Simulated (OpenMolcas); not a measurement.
# Nb³⁺: CASSCF and CASPT2 terms and fine-structure levels

Which level of Nb³⁺ lies lowest, and where do the others fall? The reference wave functions come first, then spin-orbit coupling, then second-order correlation under several settings.

The numbers are computed with OpenMolcas 26.06 (state-averaged CASSCF and CASPT2, spin-orbit coupling by RASSI with atomic mean-field integrals), except any that are marked as measured or tabulated.

## 1. Starting point

- Species: Nb³⁺ (niobium, Z = 41, 38 electrons)
- Basis: ANO-R1 [6s4p3d1f], 40 functions
- Scalar Hamiltonian: X2C, finite nucleus
- Inactive shells: 1s 2s 2p 3s 3p 3d 4s 4p
- Active space: 2 electrons in 5 orbitals (4d)
- Some configurations of this space: 4d2
- Orbitals: optimised for each spin and parity, averaged over the low roots

The outer shells:

4d2
```
4d [↑ ][↑ ][  ][  ][  ]
```

Each step is its own input file, run in one work folder so that later steps find the files of earlier ones. Labels, J, g values, rates, χT and fits are worked out afterwards by a script from the matrices that RASSI stores.

## 2. Basis and integrals

The input, a.inp:

```
&GATEWAY
Coord
1

Nb 0.0 0.0 0.0
Basis=ANO-R1
Group=XYZ
NoMove
AngMom=0.0 0.0 0.0
AMFI
&SEWARD
```

Run with:

```sh
> OMP_NUM_THREADS=1 MOLCAS_MEM=2252 MOLCAS_PROJECT=a pymolcas a.inp > a.log
```

The log of the run:

```text
Basis set label: NB.ANO-R...6S4P3D1F.

      Electronic valence basis set:
      ------------------
      Associated Effective Charge  41.000000 au
      Associated Actual Charge     41.000000 au
      Nuclear Model: Finite nucleus - Gaussian distribution
        Gaussian exponent, Xi/bohr**(-2):  2.21204E+08

      Shell  nPrim  nBasis  Cartesian Spherical Contaminant
         s      23       6        X
         p      15       4        X
         d      12       3                 X
         f       6       1                 X
                  Relativistic X2C integrals
                  Atomic mean-field integrals
```

## 3. CASSCF: triplets of even parity, 10 roots

The input, a.inp:

```
&RASSCF
FileOrb=start.orb
Symmetry=1
Spin=3
nActEl=2 0 0
Inactive=9 9
Ras2=5 0
CIRoot=10 10 1
SDav=10
CIMx=300
Iter=120 100
PrWF=0.3
OrbListing=Nothing
MaxOrb=0
Atom
>>> COPY $Project.JobIph JOB001
```

start.orb holds the contracted functions of the basis, ordered by shell, or the orbitals of the step before.

The log of the run, cut to the lines that bear on the results:

```text
[...]
      Number of active orbitals                  5
[...]
      Spin quantum number                      1.0
[...]
      Active orbitals                            5   0
[...]
      Number of CSFs                            10
      Number of root(s) required                10
[...]
      Convergence after  4 iterations
[...]
      Natural orbitals and occupation numbers for root  1
      sym 1:  -0.000000   0.786166   0.786166   0.213834   0.213834
      Natural orbitals and occupation numbers for root  2
      sym 1:  -0.000000   0.150851   0.150851   0.849149   0.849149
      Natural orbitals and occupation numbers for root  3
      sym 1:  -0.000000   0.956065   0.956065   0.043935   0.043935
::    RASSCF root number  1 Total energy:  -3815.67054330
::    RASSCF root number  2 Total energy:  -3815.67054330
::    RASSCF root number  3 Total energy:  -3815.67054330
[...]
::    RASSCF root number  7 Total energy:  -3815.67054330
::    RASSCF root number  8 Total energy:  -3815.61849567
::    RASSCF root number  9 Total energy:  -3815.61849567
::    RASSCF root number 10 Total energy:  -3815.61849567
```

## 4. CASSCF: singlets of even parity, 15 roots

The input, a.inp:

```
&RASSCF
FileOrb=start.orb
Symmetry=1
Spin=1
nActEl=2 0 0
Inactive=9 9
Ras2=5 0
CIRoot=15 15 1
SDav=15
CIMx=300
Iter=120 100
PrWF=0.3
OrbListing=Nothing
MaxOrb=0
Atom
>>> COPY $Project.JobIph JOB002
```

Run with:

```sh
> OMP_NUM_THREADS=1 MOLCAS_MEM=2252 MOLCAS_PROJECT=a pymolcas a.inp > a.log
```

The log of the run, cut to the lines that bear on the results:

```text
[...]
      Number of active orbitals                  5
[...]
      Spin quantum number                      0.0
[...]
      Active orbitals                            5   0
[...]
      Number of CSFs                            15
      Number of root(s) required                15
[...]
      Convergence after  7 iterations
[...]
      Natural orbitals and occupation numbers for root  1
      sym 1:   0.571429   0.571429   0.412092   0.000611   0.444440
      Natural orbitals and occupation numbers for root  2
      sym 1:   0.066401   0.571429   0.553961   0.236781   0.571429
      Natural orbitals and occupation numbers for root  3
      sym 1:   0.346637   0.013508   0.571429   0.496999   0.571429
::    RASSCF root number  1 Total energy:  -3815.62549034
::    RASSCF root number  2 Total energy:  -3815.62549034
::    RASSCF root number  3 Total energy:  -3815.62549034
[...]
::    RASSCF root number 12 Total energy:  -3815.60147927
::    RASSCF root number 13 Total energy:  -3815.60147927
::    RASSCF root number 14 Total energy:  -3815.60147927
::    RASSCF root number 15 Total energy:  -3815.49870208
```

## 5. RASSI: spin-orbit coupling between the states

The input, a.inp:

```
&RASSI
NrOfJobIphs=2 10 15
1 2 3 4 5 6 7 8 9 10
1 2 3 4 5 6 7 8 9 10 11 12 13 14 15
IphNames
JOB001
JOB002
EJob
SpinOrbit
DIPRint=1.0
SOCoupling=1000.0
Subsets=2
MEES
Property=10
'ANGMOM' 1 'ANGMOM' 2 'ANGMOM' 3 'MLTPL  1' 1 'MLTPL  1' 2 'MLTPL  1' 3
'AMFI' 1 'AMFI' 2 'AMFI' 3 'MLTPL  2' 6
SOProperty=3
'ANGMOM' 1 'ANGMOM' 2 'ANGMOM' 3
```

Run with:

```sh
> OMP_NUM_THREADS=1 MOLCAS_MEM=2252 MOLCAS_PROJECT=a pymolcas a.inp > a.log
```

The log of the run:

```text
SPIN-FREE ENERGIES:
  (Shifted by EMIN (a.u.) =      -3815.6705432988)

 SF State       Relative EMIN(au)   Rel lowest level(eV)    D:o, cm**(-1)      L_eff

     1             0.0000000000        0.0000000000              0.0000         3.0
     2             0.0000000000        0.0000000000              0.0000         3.0
     3             0.0000000000        0.0000000000              0.0000         3.0
     4             0.0000000000        0.0000000000              0.0000         3.0
     5             0.0000000000        0.0000000000              0.0000         3.0
     6             0.0000000000        0.0000000000              0.0000         3.0
     7             0.0000000000        0.0000000000              0.0000         3.0
    11             0.0450529552        1.2259533665           9887.9807         2.0
    12             0.0450529552        1.2259533665           9887.9807         2.0
    13             0.0450529552        1.2259533665           9887.9807         2.0
    14             0.0450529552        1.2259533665           9887.9807         2.0
    15             0.0450529552        1.2259533665           9887.9807         2.0
    10             0.0520476271        1.4162880845          11423.1338         1.0
     8             0.0520476271        1.4162880845          11423.1338         1.0
     9             0.0520476271        1.4162880845          11423.1338         1.0
    16             0.0690640266        1.8793279036          15157.8018         4.0
    17             0.0690640266        1.8793279036          15157.8018         4.0
    18             0.0690640266        1.8793279036          15157.8018         4.0
    19             0.0690640266        1.8793279036          15157.8018         4.0
    20             0.0690640266        1.8793279036          15157.8018         4.0
    21             0.0690640266        1.8793279036          15157.8018         4.0
    22             0.0690640266        1.8793279036          15157.8018         4.0
    23             0.0690640266        1.8793279036          15157.8018         4.0
    24             0.0690640266        1.8793279036          15157.8018         4.0
    25             0.1718412213        4.6760378447          37714.7887         0.0
     Dipole printing threshold changed to   1.00000000E+00
Eigenvalues of complex Hamiltonian:
   -----------------------------------
  (Shifted by EMIN (a.u.) =      -3815.6705432988)

 SO State       Relative EMIN(au)   Rel lowest level(eV)    D:o, cm**(-1)     J-value

     1            -0.0064215073        0.0000000000              0.0000         1.6
     2            -0.0064215073        0.0000000000              0.0000         1.5
     3            -0.0064215073        0.0000000000              0.0000         1.5
     4            -0.0064215073        0.0000000000              0.0000         1.5
     5            -0.0064215073        0.0000000000              0.0000         1.6
     6            -0.0015018262        0.1338713431           1079.7452         2.3
     7            -0.0015018262        0.1338713431           1079.7452         1.8
     8            -0.0015018262        0.1338713431           1079.7452         2.7
     9            -0.0015018262        0.1338713431           1079.7452         2.5
    10            -0.0015018262        0.1338713431           1079.7452         1.9
    11            -0.0015018262        0.1338713431           1079.7452         2.7
    12            -0.0015018262        0.1338713431           1079.7452         2.6
    13             0.0043689871        0.2936243116           2368.2398         2.7
    14             0.0043689871        0.2936243116           2368.2398         2.7
    15             0.0043689871        0.2936243116           2368.2398         3.8
    16             0.0043689871        0.2936243116           2368.2398         3.8
    17             0.0043689871        0.2936243116           2368.2398         2.5
    18             0.0043689871        0.2936243116           2368.2398         3.5
    19             0.0043689871        0.2936243116           2368.2398         3.6
    20             0.0043689871        0.2936243116           2368.2398         3.5
    21             0.0043689871        0.2936243116           2368.2398         2.3
    22             0.0436136912        1.3615271129          10981.4568         1.8
    23             0.0436136912        1.3615271129          10981.4568         1.2
    24             0.0436136912        1.3615271129          10981.4568         1.6
    25             0.0436136912        1.3615271129          10981.4568         1.3
    26             0.0436136912        1.3615271129          10981.4568         1.8
    27             0.0486140214        1.4975930299          12078.9024         0.0
    28             0.0505458009        1.5501594276          12502.8790         0.6
    29             0.0505458009        1.5501594276          12502.8790         1.0
    30             0.0505458009        1.5501594276          12502.8790         0.6
    31             0.0554029199        1.6823283673          13568.8934         1.8
    32             0.0554029199        1.6823283673          13568.8934         2.0
    33             0.0554029199        1.6823283673          13568.8934         1.8
    34             0.0554029199        1.6823283673          13568.8934         1.0
    35             0.0554029199        1.6823283673          13568.8934         1.0
    36             0.0692005181        2.0577801426          16597.1162         3.5
    37             0.0692005181        2.0577801426          16597.1162         3.1
    38             0.0692005181        2.0577801426          16597.1162         3.7
    39             0.0692005181        2.0577801426          16597.1162         3.2
    40             0.0692005181        2.0577801426          16597.1162         3.1
    41             0.0692005181        2.0577801426          16597.1162         2.7
Weights of the five most important spin-orbit-free states for each spin-orbit state.

 SO State  Total energy (au)           Spin-free states, spin, and weights
 -------------------------------------------------------------------------------------------------------
    1        -0.006422       7 1.0  0.2978    6 1.0  0.2887    1 1.0  0.1895    3 1.0  0.0757    5 1.0  0.0571
    2        -0.006422       1 1.0  0.2256    3 1.0  0.2174    4 1.0  0.1862    2 1.0  0.1588    6 1.0  0.1210
    3        -0.006422       2 1.0  0.3237    5 1.0  0.2310    3 1.0  0.2063    6 1.0  0.0816    7 1.0  0.0736
    4        -0.006422       1 1.0  0.2067    4 1.0  0.1923    3 1.0  0.1810    5 1.0  0.1442    7 1.0  0.1033
    5        -0.006422       4 1.0  0.2458    5 1.0  0.2182    7 1.0  0.2088    2 1.0  0.1243    6 1.0  0.1221
    6        -0.001502       5 1.0  0.2869    7 1.0  0.1997    4 1.0  0.1658    3 1.0  0.1362    1 1.0  0.0792
    7        -0.001502       7 1.0  0.4357    5 1.0  0.1839    2 1.0  0.1636    1 1.0  0.0938    3 1.0  0.0683
    8        -0.001502       4 1.0  0.2820    6 1.0  0.2287    3 1.0  0.2056    7 1.0  0.1054    1 1.0  0.0933
    9        -0.001502       2 1.0  0.2281    3 1.0  0.1930    1 1.0  0.1808    5 1.0  0.1383    6 1.0  0.1095
   10        -0.001502       6 1.0  0.2916    2 1.0  0.2341    4 1.0  0.1975    3 1.0  0.1583    1 1.0  0.0737
   11        -0.001502       6 1.0  0.2460    2 1.0  0.1933    4 1.0  0.1487    5 1.0  0.1285    7 1.0  0.1097
   12        -0.001502       1 1.0  0.4088    5 1.0  0.1943    3 1.0  0.1350    7 1.0  0.0906    4 1.0  0.0853
```

These steps: 10 s of run time, 1 thread of Arm Neoverse V1, shared host.

Spin-free terms, from the roots grouped by L:

```
configuration  term  E (cm-1)
          4d2    3F       0.0
          4d2    1D      9888
          4d2    3P     11423
          4d2    1G     15158
          4d2    1S     37715
```

Levels with spin-orbit coupling, from the RASSI matrices grouped by J:

| Configuration | Term | J | E (cm-1) | g | Leading % |
| --- | --- | --- | --- | --- | --- |
| 4d2 | 3F | 2 | 0.0 | 0.669 | 99 |
| 4d2 | 3F | 3 | 1080 | 1.084 | 100 |
| 4d2 | 3F | 4 | 2368 | 1.250 | 100 |
| 4d2 | 1D | 2 | 10981 | 1.076 | 84 |
| 4d2 | 3P | 0 | 12079 |  | 100 |
| 4d2 | 3P | 1 | 12503 | 1.501 | 100 |
| 4d2 | 3P | 2 | 13569 | 1.422 | 84 |
| 4d2 | 1G | 4 | 16597 | 1.001 | 100 |
| 4d2 | 1S | 0 | 39219 |  | 100 |

Orbitals of the lowest block:

```
shell     space  energy (hartree)  mean occupation  ⟨r²⟩ (bohr²)
   1s  inactive         -702.6249            2.000       0.00174
   2s  inactive         -102.0101            2.000        0.0293
   2p  inactive          -91.0051            6.000        0.0232
   3s  inactive          -19.1716            2.000         0.222
   3p  inactive          -15.4669            6.000         0.228
   3d  inactive           -9.3988           10.000         0.224
   4s  inactive           -3.8048            2.000          1.51
   4p  inactive           -2.7073            6.000          1.87
   4d      RAS2                              2.000          3.50
```

The strongest lines between these levels (CASSCF energies, vacuum wavelengths; moments from the reference wave functions; branching within the model space):

```
  upper    lower  type  λ (nm)   A (s-1)  branching %
4d2 1S0  4d2 3F2    E2     255  4.26e-01          1.4
4d2 1S0  4d2 1D2    E2   354.1  2.39e+01         76.5
4d2 1S0  4d2 3P1    M1   374.3  3.59e+00         11.5
4d2 1S0  4d2 3P2    E2   389.9  3.31e+00         10.6
4d2 1G4  4d2 3F3    M1   644.4  1.60e-01         43.5
4d2 1G4  4d2 3F4    M1   702.8  2.05e-01         55.8
4d2 3P2  4d2 3F2    M1     737  1.92e-02          6.5
4d2 3P2  4d2 3F2    E2     737  5.45e-03          1.8
4d2 3P1  4d2 3F2    E2   799.8  6.21e-02         39.1
4d2 3P2  4d2 3F3    M1   800.7  6.18e-02         20.8
4d2 3P2  4d2 3F3    E2   800.7  3.29e-02         11.1
4d2 3P0  4d2 3F2    E2   827.9  1.64e-01        100.0
4d2 3P1  4d2 3F3    E2   875.4  8.12e-02         51.1
4d2 3P2  4d2 3F4    E2   892.8  6.94e-02         23.4
4d2 1D2  4d2 3F2    M1   910.6  1.87e-01         41.8
4d2 1D2  4d2 3F3    M1    1010  2.52e-01         56.6
4d2 1D2  4d2 3F4    E2    1161  4.22e-03          0.9
4d2 3P2  4d2 1D2    M1    3865  9.40e-02         31.7
4d2 3P1  4d2 1D2    M1    6573  1.25e-02          7.9
4d2 3F4  4d2 3F3    M1    7761  4.34e-02        100.0
4d2 3F3  4d2 3F2    M1    9261  3.22e-02        100.0
4d2 3P2  4d2 3P1    M1    9381  1.38e-02          4.7
```

(Part 1 of 3 ends here.)
